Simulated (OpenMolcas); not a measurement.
**Ru⁴⁺ among point charges: CASSCF and CASPT2 levels and susceptibility**

How does a field of 4 point charges split the states of Ru⁴⁺, and what χT follows?

The numbers are computed with OpenMolcas 26.06 (state-averaged CASSCF and CASPT2, spin-orbit coupling by RASSI with atomic mean-field integrals), except any that are marked as measured or tabulated.

### 1 What is computed

```
Species                           : Ru⁴⁺ (ruthenium, Z = 44, 40 electrons)
Basis                             : ANO-RCC-VTZP [7s6p4d2f1g], 68 functions
Scalar Hamiltonian                : DKH2, point nucleus
Inactive shells                   : 1s 2s 2p 3s 3p 3d 4s 4p
Active space                      : 4 electrons in 5 orbitals (4d)
Some configurations of this space : 4d⁴
Orbitals                          : optimised for each spin and parity, averaged over all roots
```

Outer shells as boxes (Hund's rule):

4d4
```
4d [↑ ][↑ ][↑ ][↑ ][  ]
```

The ion sits among 4 point charges of -2.5 e arranged as a tetrahedron (Td), 1.91 Å from the ion.

The work runs as a chain of OpenMolcas steps in one folder; each step below is one input file. Labels, J, g values, rates, χT and fits are worked out afterwards by a script from the matrices that RASSI stores.

### 2 GATEWAY and SEWARD: basis and integrals

The input, a.inp:

```
&GATEWAY
Coord
1

Ru 0.0 0.0 0.0
Basis=ANO-RCC-VTZP
Group=NoSym
NoMove
AngMom=0.0 0.0 0.0
AMFI
XField
4 Angstrom 0
1.102739 1.102739 1.102739 -2.500000
1.102739 -1.102739 -1.102739 -2.500000
-1.102739 1.102739 -1.102739 -2.500000
-1.102739 -1.102739 1.102739 -2.500000
&SEWARD
```

Started as:

```console
> OMP_NUM_THREADS=1 MOLCAS_MEM=1689 MOLCAS_PROJECT=a pymolcas a.inp > a.log
```

The program printed:

```text
Basis set label: RU.ANO-RCC...7S6P4D2F1G.

      Electronic valence basis set:
      ------------------
      Associated Effective Charge  44.000000 au
      Associated Actual Charge     44.000000 au
      Nuclear Model: Point charge

      Shell  nPrim  nBasis  Cartesian Spherical Contaminant
         s      21       7        X
         p      18       6        X
         d      13       4                 X
         f       6       2                 X
         g       4       1                 X
                  Relativistic Douglas-Kroll-Hess integrals:
                    - DKH order of Hamiltonian: 2
                    - DKH order of Properties : 0
                  Atomic mean-field integrals
```

### 3 Reference wave functions, quintets, 5 roots

The input, a.inp:

```
&RASSCF
FileOrb=start.orb
Symmetry=1
Spin=5
nActEl=4 0 0
Inactive=18
Ras2=5
CIRoot=5 5 1
SDav=5
CIMx=300
Iter=120 100
PrWF=0.3
OrbListing=Nothing
MaxOrb=0
>>> COPY $Project.JobIph JOB001
```

Started as:

```console
> OMP_NUM_THREADS=1 MOLCAS_MEM=1689 MOLCAS_PROJECT=a pymolcas a.inp > a.log
```

start.orb holds the contracted functions of the basis, ordered by shell, or the orbitals of the step before.

The program printed (excerpt; [...] marks lines left out):

```text
[...]
      Number of active orbitals                  5
[...]
      Spin quantum number                      2.0
[...]
      Active orbitals                            5
[...]
      Number of CSFs                             5
      Number of root(s) required                 5
[...]
      Convergence after  8 iterations
[...]
      Natural orbitals and occupation numbers for root  1
      sym 1:   1.000000   1.000000   1.000000  -0.000000   1.000000
      Natural orbitals and occupation numbers for root  2
      sym 1:  -0.000000   1.000000   1.000000   1.000000   1.000000
      Natural orbitals and occupation numbers for root  3
      sym 1:   1.000000   0.000000   1.000000   1.000000   1.000000
::    RASSCF root number  1 Total energy:  -4535.04895056
::    RASSCF root number  2 Total energy:  -4535.04895056
::    RASSCF root number  3 Total energy:  -4535.04895056
::    RASSCF root number  4 Total energy:  -4535.03133226
::    RASSCF root number  5 Total energy:  -4535.03133226
```

### 4 CASSCF: triplets, 45 roots

The input, a.inp:

```
&RASSCF
FileOrb=start.orb
Symmetry=1
Spin=3
nActEl=4 0 0
Inactive=18
Ras2=5
CIRoot=45 45 1
SDav=45
CIMx=300
Iter=120 100
PrWF=0.3
OrbListing=Nothing
MaxOrb=0
>>> COPY $Project.JobIph JOB002
```

The program printed (excerpt; [...] marks lines left out):

```text
[...]
      Number of active orbitals                  5
[...]
      Spin quantum number                      1.0
[...]
      Active orbitals                            5
[...]
      Number of CSFs                            45
      Number of root(s) required                45
[...]
      Convergence after  7 iterations
[...]
      Natural orbitals and occupation numbers for root  1
      sym 1:   1.212449   0.134255   1.594975   0.354757   0.703564
      Natural orbitals and occupation numbers for root  2
      sym 1:   0.654323   0.404024   1.265831   1.543016   0.132805
      Natural orbitals and occupation numbers for root  3
      sym 1:   1.728385   0.242194   1.075989   0.137335   0.816097
::    RASSCF root number  1 Total energy:  -4534.97110124
::    RASSCF root number  2 Total energy:  -4534.97110124
::    RASSCF root number  3 Total energy:  -4534.97110124
[...]
::    RASSCF root number 27 Total energy:  -4534.92128906
::    RASSCF root number 28 Total energy:  -4534.91759213
::    RASSCF root number 29 Total energy:  -4534.91759213
::    RASSCF root number 30 Total energy:  -4534.91759213
```

### 5 Reference wave functions, singlets, 50 roots

The input, a.inp:

```
&RASSCF
FileOrb=start.orb
Symmetry=1
Spin=1
nActEl=4 0 0
Inactive=18
Ras2=5
CIRoot=50 50 1
SDav=50
CIMx=300
Iter=120 100
PrWF=0.3
OrbListing=Nothing
MaxOrb=0
>>> COPY $Project.JobIph JOB003
```

The program printed (excerpt; [...] marks lines left out):

```text
[...]
      Number of active orbitals                  5
[...]
      Spin quantum number                      0.0
[...]
      Active orbitals                            5
[...]
      Number of CSFs                            50
      Number of root(s) required                50
[...]
      Convergence after  6 iterations
[...]
      Natural orbitals and occupation numbers for root  1
      sym 1:   0.083979   0.083979   1.874031   1.874031   0.083979
      Natural orbitals and occupation numbers for root  2
      sym 1:   0.754911   0.300816   1.227112   1.656789   0.060371
      Natural orbitals and occupation numbers for root  3
      sym 1:   0.059051   0.106223   1.838938   1.044835   0.950954
::    RASSCF root number  1 Total energy:  -4534.94302976
::    RASSCF root number  2 Total energy:  -4534.93057179
::    RASSCF root number  3 Total energy:  -4534.93057179
[...]
::    RASSCF root number 27 Total energy:  -4534.85982878
::    RASSCF root number 28 Total energy:  -4534.85982878
::    RASSCF root number 29 Total energy:  -4534.84946888
::    RASSCF root number 30 Total energy:  -4534.84428648
```

### 6 State interaction with spin-orbit coupling

The input, a.inp:

```
&RASSI
NrOfJobIphs=3 5 45 50
1 2 3 4 5
1 2 3 4 5 6 7 8 9 10 11 12 13 14 15 16 17 18 19 20 21 22 23 24 25 26 27
28 29 30 31 32 33 34 35 36 37 38 39 40 41 42 43 44 45
1 2 3 4 5 6 7 8 9 10 11 12 13 14 15 16 17 18 19 20 21 22 23 24 25 26 27
28 29 30 31 32 33 34 35 36 37 38 39 40 41 42 43 44 45 46 47 48 49 50
IphNames
JOB001
JOB002
JOB003
EJob
SpinOrbit
DIPRint=1.0
SOCoupling=1000.0
Subsets=2
Property=9
'ANGMOM' 1 'ANGMOM' 2 'ANGMOM' 3 'MLTPL  1' 1 'MLTPL  1' 2 'MLTPL  1' 3
'AMFI' 1 'AMFI' 2 'AMFI' 3
SOProperty=3
'ANGMOM' 1 'ANGMOM' 2 'ANGMOM' 3
```

The program printed:

```text
SPIN-FREE ENERGIES:
  (Shifted by EMIN (a.u.) =      -4535.0489505640)

 SF State       Relative EMIN(au)   Rel lowest level(eV)    D:o, cm**(-1)      L_eff

     1             0.0000000000        0.0000000000              0.0000         2.0
     2             0.0000000000        0.0000000000              0.0000         2.0
     3             0.0000000000        0.0000000000              0.0000         2.0
     4             0.0176183014        0.4794184055           3866.7702         2.0
     5             0.0176183014        0.4794184055           3866.7702         2.0
     6             0.0778493265        2.1183880936          17085.9522         4.2
     7             0.0778493265        2.1183880936          17085.9522         4.2
     8             0.0778493265        2.1183880936          17085.9522         4.2
     9             0.0853811357        2.3233390622          18738.9933         4.7
    10             0.0853811357        2.3233390622          18738.9933         4.7
    11             0.0853811357        2.3233390622          18738.9933         4.7
    12             0.0922159687        2.5093243413          20239.0657         4.4
    13             0.0922159687        2.5093243413          20239.0657         4.4
    14             0.0922159687        2.5093243413          20239.0657         4.4
    15             0.0992135668        2.6997386863          21774.8610         4.8
    16             0.0992135668        2.6997386863          21774.8610         4.8
    17             0.1026270518        2.7926243449          22524.0344         4.0
    18             0.1026270518        2.7926243449          22524.0344         4.0
    19             0.1026270518        2.7926243449          22524.0344         4.0
    20             0.1041210854        2.8332790708          22851.9368         2.8
    21             0.1041210854        2.8332790708          22851.9368         2.8
    22             0.1041210854        2.8332790708          22851.9368         2.8
    51             0.1059208046        2.8822519267          23246.9296         5.0
    24             0.1139317790        3.1002416442          25005.1352         4.1
    25             0.1139317790        3.1002416442          25005.1352         4.1
    23             0.1139317790        3.1002416442          25005.1352         4.1
    27             0.1145640792        3.1174474098          25143.9091         3.3
    28             0.1145640792        3.1174474098          25143.9091         3.3
    26             0.1145640792        3.1174474098          25143.9091         3.3
    29             0.1154336942        3.1411108393          25334.7675         3.0
    31             0.1181672330        3.2154942198          25934.7099         4.1
    30             0.1181672330        3.2154942198          25934.7099         4.1
    52             0.1183787777        3.2212506440          25981.1386         5.4
    53             0.1183787777        3.2212506440          25981.1386         5.4
    54             0.1183787777        3.2212506440          25981.1386         5.4
    32             0.1276615051        3.4738465252          28018.4618         4.0
    55             0.1300097325        3.5377450454          28533.8381         5.9
    56             0.1300097325        3.5377450454          28533.8381         5.9
    57             0.1300097325        3.5377450454          28533.8381         5.9
    33             0.1313584381        3.5744451958          28829.8448         3.5
Eigenvalues of complex Hamiltonian:
   -----------------------------------
  (Shifted by EMIN (a.u.) =      -4535.0489505640)

 SO State       Relative EMIN(au)   Rel lowest level(eV)    D:o, cm**(-1)     J-value

     1            -0.0071572291        0.0000000000              0.0000         0.9
     2            -0.0056249827        0.0416945506            336.2892         1.3
     3            -0.0056249827        0.0416945506            336.2892         1.3
     4            -0.0056249827        0.0416945506            336.2892         1.3
     5            -0.0039928324        0.0861076212            694.5048         1.9
     6            -0.0039928324        0.0861076212            694.5048         1.5
     7            -0.0039928324        0.0861076212            694.5048         1.9
     8            -0.0010129344        0.1671947762           1348.5168         2.1
     9            -0.0010129344        0.1671947762           1348.5168         2.2
    10             0.0001065230        0.1976567661           1594.2093         2.4
    11             0.0001065230        0.1976567661           1594.2093         2.6
    12             0.0001065230        0.1976567661           1594.2093         2.3
    13             0.0027834374        0.2704993176           2181.7241         2.8
    14             0.0027834374        0.2704993176           2181.7241         3.0
    15             0.0027834374        0.2704993176           2181.7241         2.8
    16             0.0168145136        0.6523043500           5261.1894         2.4
    17             0.0173498230        0.6668708614           5378.6762         2.7
    18             0.0173498230        0.6668708614           5378.6762         2.5
    19             0.0173498230        0.6668708614           5378.6762         2.5
    20             0.0178143744        0.6795119480           5480.6335         2.9
    21             0.0178143744        0.6795119480           5480.6335         2.6
    22             0.0181058700        0.6874439471           5544.6094         3.3
    23             0.0181058700        0.6874439471           5544.6094         3.3
    24             0.0181058700        0.6874439471           5544.6094         1.6
    25             0.0183869190        0.6950916824           5606.2925         2.9
    26             0.0675587219        2.0331246018          16398.2558         2.6
    27             0.0747846446        2.2297519766          17984.1625         2.7
    28             0.0747846446        2.2297519767          17984.1625         3.2
    29             0.0747846446        2.2297519766          17984.1625         3.1
    30             0.0759296349        2.2609087503          18235.4589         3.2
    31             0.0759296349        2.2609087503          18235.4589         3.1
    32             0.0780840503        2.3195333775          18708.2984         3.5
    33             0.0780840503        2.3195333774          18708.2984         3.6
    34             0.0780840503        2.3195333774          18708.2984         3.6
    35             0.0817679140        2.4197764173          19516.8130         3.7
    36             0.0817679140        2.4197764175          19516.8130         3.6
    37             0.0817679140        2.4197764173          19516.8130         3.7
    38             0.0842846135        2.4882592986          20069.1647         3.7
    39             0.0845296450        2.4949269459          20122.9429         3.5
    40             0.0845296450        2.4949269458          20122.9429         4.6
    41             0.0845296450        2.4949269458          20122.9429         4.0
Weights of the five most important spin-orbit-free states for each spin-orbit state.

 SO State  Total energy (au)           Spin-free states, spin, and weights
 -------------------------------------------------------------------------------------------------------
    1        -0.007157       3 2.0  0.2951    1 2.0  0.2951    2 2.0  0.2951    4 2.0  0.0460    5 2.0  0.0460
    2        -0.005625       3 2.0  0.4082    2 2.0  0.3825    1 2.0  0.1302    5 2.0  0.0455    4 2.0  0.0191
    3        -0.005625       2 2.0  0.3587    1 2.0  0.3097    3 2.0  0.2526    5 2.0  0.0423    4 2.0  0.0223
    4        -0.005625       1 2.0  0.4811    3 2.0  0.2601    2 2.0  0.1797    4 2.0  0.0555    5 2.0  0.0091
    5        -0.003993       3 2.0  0.4043    1 2.0  0.3023    2 2.0  0.2723    4 2.0  0.0090    5 2.0  0.0045
    6        -0.003993       1 2.0  0.3566    2 2.0  0.3304    3 2.0  0.2919    5 2.0  0.0113    4 2.0  0.0022
    7        -0.003993       2 2.0  0.3762    1 2.0  0.3200    3 2.0  0.2827    4 2.0  0.0091    5 2.0  0.0044
    8        -0.001013       3 2.0  0.5143    1 2.0  0.2532    2 2.0  0.1533    4 2.0  0.0354    5 2.0  0.0354
    9        -0.001013       2 2.0  0.4606    1 2.0  0.3607    3 2.0  0.0995    4 2.0  0.0354    5 2.0  0.0354
   10         0.000107       2 2.0  0.4769    3 2.0  0.3333    1 2.0  0.1659    5 2.0  0.0096    4 2.0  0.0075
   11         0.000107       1 2.0  0.4740    3 2.0  0.3440    2 2.0  0.1582    4 2.0  0.0123    5 2.0  0.0049
   12         0.000107       2 2.0  0.3411    1 2.0  0.3362    3 2.0  0.2988    5 2.0  0.0112    4 2.0  0.0059
```

These steps: 28 s of run time, 1 thread of AMD EPYC 9R14 (Zen 4), shared host.

Spin-free states, with their symmetry labels:

```
state  degeneracy  E (cm-1)  free-ion L (%)
  5T2           3         0         D (100)
   5E           2      3867         D (100)
  3T1           3     17086          H (67)
  3T2           3     18739          H (81)
  3T1           3     20239          H (68)
   3E           2     21775          H (86)
  3T2           3     22524          G (69)
  3T1           3     22852          P (63)
  1A1           1     23247          I (51)
  3T1           3     25005          H (38)
  3T2           3     25144          F (68)
  3A2           1     25335         F (100)
   3E           2     25935          G (85)
  1T1           3     25981          I (69)
  3A1           1     28018         G (100)
  1T2           3     28534          I (96)
  3T1           3     28830          G (52)
   1E           2     30165          G (63)
  1A1           1     30927          I (47)
  3T2           3     31286          D (95)
  1T2           3     31727          I (79)
  1A2           1     31832          I (98)
  1T1           3     32264          G (68)
   3E           2     33672          D (96)
```

With spin-orbit coupling:

| E (cm-1) | Degeneracy | Label | 2S+1 |
| --- | --- | --- | --- |
| 0.0 | 1 | A1 | 5 |
| 336.3 | 3 | T1 | 5 |
| 694.5 | 3 | T2 | 5 |
| 1349 | 2 | E | 5 |
| 1594 | 3 | T1 | 5 |
| 2182 | 3 | T2 | 5 |
| 5261 | 1 | A2 | 5 |
| 5379 | 3 | T2 | 5 |
| 5481 | 2 | E | 5 |
| 5545 | 3 | T1 | 5 |
| 5606 | 1 | A1 | 5 |
| 16398 | 1 | A1 | 3 |
| 17984 | 3 | T1 | 3 |
| 18235 | 2 | E | 3 |
| 18708 | 3 | T2 | 3 |
| 19517 | 3 | T1 | 3 |
| 20069 | 1 | A2 | 3 |
| 20123 | 3 | T2 | 3 |
| 20294 | 2 | E | 3 |
| 20991 | 3 | T1 | 3 |
| 21191 | 3 | T2 | 3 |
| 21252 | 2 | E | 3 |
| 21622 | 1 | A1 | 3 |
| 22230 | 1 | A1 | 3 |

The table of states holds 24 of 43 computed; the rest, higher up, is left out.

Powder χT (cm³ K/mol): 0.01 at 2 K, 0.02 at 5 K, 0.05 at 10 K, 0.09 at 20 K, 0.23 at 50 K, 0.46 at 100 K, 0.68 at 150 K, 0.85 at 200 K, 0.99 at 250 K, 1.11 at 300 K.

A ligand-field fit to the states below 45000 cm-1 gives 10Dq = -3934 cm-1, B = 935 cm-1 and C = 3863 cm-1 (C/B = 4.13), with a deviation of 60 cm-1.

Orbitals of the lowest block (energies include the constant potential of the surroundings):

```
shell     space  energy (hartree)  mean occupation  ⟨r²⟩ (bohr²)
   1s  inactive         -815.9935            2.000       0.00147
   2s  inactive         -119.5968            2.000        0.0248
   2p  inactive         -106.8486            6.000        0.0197
   3s  inactive          -21.6591            2.000         0.183
   3p  inactive          -17.3462            6.000         0.186
   3d  inactive          -10.3868           10.000         0.175
   4s  inactive           -2.5567            2.000          1.15
   4p  inactive           -1.2154            6.000          1.38
   4d      RAS2                              4.000          2.23
```

(Part 1 of 2 ends here.)
